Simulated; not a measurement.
# BaTiO3 (P4mm): cell relaxations under several functionals from a Python script

Wanted for BaTiO3 (P4mm): cell relaxations under several functionals.

The COD entry's cell or inner coordinates are ideal or old and differ from later refinements, so a difference from it is no clean test against experiment.

Computed with an electronic-structure code, driven from Python. The levels of theory stand in the script.

**1. Starting point**

Symmetry: P4mm, No. 99, tetragonal system. The conventional cell has a = 4.000 Å, b = 4.000 Å, c = 4.018 Å, α = 90.00°, β = 90.00°, γ = 90.00°. Around Ba (site symmetry 4mm) lie 12 O at 2.79 to 2.88 Å. Ti (site symmetry 4mm) is surrounded by 6 O at 1.89 to 2.13 Å. O (site symmetry 4mm) has 2 Ti at 1.89 to 2.13 Å as nearest neighbours. O (site symmetry 2mm) is surrounded by 2 Ti at 2.00 Å and 4 Ba at 2.79 to 2.88 Å.

POSCAR, read by the script:

```text
BaTiO3
1.0
   3.99980000    0.00000000    0.00000000
   0.00000000    3.99980000    0.00000000
   0.00000000    0.00000000    4.01800000
Ba Ti O
1 1 3
Direct
   0.00000000    0.00000000    0.00000000
   0.50000000    0.50000000    0.49000000
   0.50000000    0.50000000    0.01900000
   0.50000000    0.00000000    0.51700000
   0.00000000    0.50000000    0.51700000
```

**2. The code**

Input file lattice_batio3.py:

```python
"""How the lattice of BaTiO3 depends on the functional."""

import dft as az
from ase.io import read
import numpy as np

def edges_and_angles(cell):
    cell = np.asarray(cell)
    a, b, c = np.linalg.norm(cell, axis=1)
    cosines = cell[1] @ cell[2] / (b * c), cell[0] @ cell[2] / (a * c), cell[0] @ cell[1] / (a * b)
    return (a, b, c, *np.degrees(np.arccos(cosines)))

atoms = read("POSCAR", format="vasp")
crystal = az.Crystal.from_ase(atoms)

base = crystal.calculation()
base = base.kpoints(6, center="gamma")
base = base.occupations("fixed")
base = base.relax(cell=True)

levels = [("pbe", "d3bj"), ("pbesol", "none"), ("r2scan", "d4")]
print("level            a       b       c    alpha   beta  gamma  V/atom  steps")
for name, dispersion in levels:
    seen = []
    run = base.functional(name, dispersion=dispersion).session().plan()
    result = run.execute(on_event=lambda e: seen.append(e) if e["event"] == "relax_step" else None)
    cell = result.lattice.cell_ang
    label = name if dispersion == "none" else f"{name}+{dispersion}"
    print("{:13s} {:7.4f} {:7.4f} {:7.4f} {:6.2f} {:6.2f} {:6.2f}".format(label, *edges_and_angles(cell)), f"{abs(np.linalg.det(cell)) / len(result.lattice.sites):7.3f} {len(seen):5d}")
```

**3. The input behind the calls**

The engine receives this input (first run):

```yaml
crystal:
  lattice:
    - [3.9998, 0.0, 0.0]
    - [0.0, 3.9998, 0.0]
    - [0.0, 0.0, 4.018]
  atoms:
    - { symbol: Ba, position: [0.0, 0.0, 0.0] }
    - { symbol: Ti, position: [0.5, 0.5, 0.49] }
    - { symbol: O, position: [0.5, 0.5, 0.019] }
    - { symbol: O, position: [0.5, 0.0, 0.517] }
    - { symbol: O, position: [0.0, 0.5, 0.517] }
kpoints:
  mp_grid:
    grid: [6, 6, 6]
    shift: [0.0, 0.0, 0.0]
hamiltonian:
  xc: pbe
  dispersion: d3bj
scf:
  occupations:
    method: fixed
relax:
  cell: {}
```

**4. The run**

Command:

```
python lattice_batio3.py
```

Output:

```text
level            a       b       c    alpha   beta  gamma  V/atom  steps
DeckWarning: basis.ecutwfc = 420 eV, auto-derived from the records' recommended cutoffs: set by Ba (normal level)
pbe+d3bj       3.9734  3.9734  4.0931  90.00  90.00  90.00  12.925    11
pbesol         3.9555  3.9555  4.0438  90.00  90.00  90.00  12.654    10
DeckWarning: basis.ecutwfc = 500 eV, auto-derived from the records' recommended cutoffs: set by Ba (their level for a meta-GGA)
r2scan+d4      3.9670  3.9670  4.0896  90.00  90.00  90.00  12.872     9
```

(Warnings from the package without file and line.)

It took 3.6 min on 1 thread of Intel Xeon Platinum 8259CL at 2.50GHz (Skylake/Cascade Lake), shared host; peak memory 0.66 GiB.

**5. What changed from run to run**

The engine's inputs for the other runs:

Run 2, against run 1:

```diff
@@ -17,2 +17,2 @@
-  xc: pbe
-  dispersion: d3bj
+  xc: pbesol
+  dispersion: none
```

Run 3, against run 1:

```diff
@@ -17,2 +17,2 @@
-  xc: pbe
-  dispersion: d3bj
+  xc: r2scan
+  dispersion: d4
```

**6. Run by run**

From the records of these 3 runs:

```csv
run,functional,dispersion,energy (eV/atom),final volume (Å³/atom),pressure (GPa),gap on the mesh (eV),SCF cycles in all,CPU time (s)
1,pbe,d3bj,-2032.1827,12.92,0.00,1.87,72,63
2,pbesol,none,-2005.4957,12.65,0.01,1.85,61,55
3,r2scan,d4,-2036.8450,12.87,-0.01,2.24,56,98
```

Totals under unlike functionals or potentials can't be compared directly.

**7. How the relaxation of run 1 went**

Step by step:

```
step  energy from step 1 (eV/cell)  largest force component (eV/Å)  pressure (GPa)  volume (Å³)
   1                        0.0000                          0.3124           -0.95        64.28
   2                       -0.0051                          0.1490           -0.09        64.01
   3                       -0.0062                          0.2146            0.03        64.01
   4                       -0.0081                          0.2176            0.14        64.05
   5                       -0.0105                          0.1626            0.69        64.56
   6                       -0.0125                          0.0061            0.07        64.54
   7                       -0.0124                          0.0013           -0.02        64.57
   8                       -0.0139                          0.0015            0.02        64.57
   9                       -0.0134                          0.0303           -0.15        64.70
  10                       -0.0138                          0.0002           -0.01        64.62
  11                       -0.0141                          0.0002            0.00        64.62
```

Step 1 is the start. Steps 8, 11 each repeat the geometry before them on a plane-wave basis chosen anew, so the energy can jump there without any move. Step 9 was tried and not accepted.

|  | before | after | change |
| --- | --- | --- | --- |
| a (Å) | 4.000 | 3.973 | -0.7 % |
| b (Å) | 4.000 | 3.973 | -0.7 % |
| c (Å) | 4.018 | 4.093 | +1.9 % |
| volume (Å³/atom) | 12.86 | 12.92 | +0.5 % |
| shortest distance (Å) | 1.892 | 1.833 | -3.1 % |
| space group (0.01 Å) | P4mm | P4mm | same |

The run keeps the 8 symmetry operations of the start, so it could not have lowered the symmetry.

**8. Path of the relaxation of run 3**

Relaxation path:

```csv
step,energy from step 1 (eV/cell),largest force component (eV/Å),pressure (GPa),volume (Å³)
1,0.0000,0.4007,-1.86,64.28
2,-0.0085,0.1564,-0.01,63.67
3,-0.0095,0.2467,0.07,63.68
4,-0.0112,0.2312,0.08,63.72
5,-0.0162,0.2905,0.71,64.33
6,-0.0196,0.0046,0.03,64.37
7,-0.0197,0.0119,0.02,64.34
8,-0.0197,0.0008,-0.01,64.36
9,-0.0198,0.0013,-0.01,64.36
```

Step 1 is the start. Step 9 repeats the geometry before it on a plane-wave basis chosen anew for that cell, so its energy need not be comparable with the rows above.

|  | before | after | change |
| --- | --- | --- | --- |
| a (Å) | 4.000 | 3.967 | -0.8 % |
| b (Å) | 4.000 | 3.967 | -0.8 % |
| c (Å) | 4.018 | 4.090 | +1.8 % |
| volume (Å³/atom) | 12.86 | 12.87 | +0.1 % |
| shortest distance (Å) | 1.892 | 1.826 | -3.5 % |
| space group (0.01 Å) | P4mm | P4mm | same |

Forces and stress were held to the start's 8 operations: a distortion of lower symmetry was not tested.

**9. Results**

| quantity | value |
| --- | --- |
| runs compared | 3 |
| relaxed volume | 12.65 (pbesol) to 12.92 Å³/atom (pbe d3bj) |
| gap on the mesh | 1.85 (pbesol) to 2.24 eV (r2scan) |

From smallest to largest: PBEsol (12.65 Å³ an atom, -1.6 % against the start), r2SCAN+D4 (12.87 Å³ an atom, +0.1 % against the start) and PBE+D3BJ (12.92 Å³ an atom, +0.5 % against the start). The spread is 2.1 % in volume. In run 1, the volume grew by 0.5 % over 7 moves, and the space group stayed P4mm. In run 3, the volume grew by 0.1 % over 7 moves, and the space group stayed P4mm. Notes:
- Spin is left out of this run.
- Of the deposited cell: the entry's cell lengths or inner coordinates differ somewhat from later room-temperature determinations.
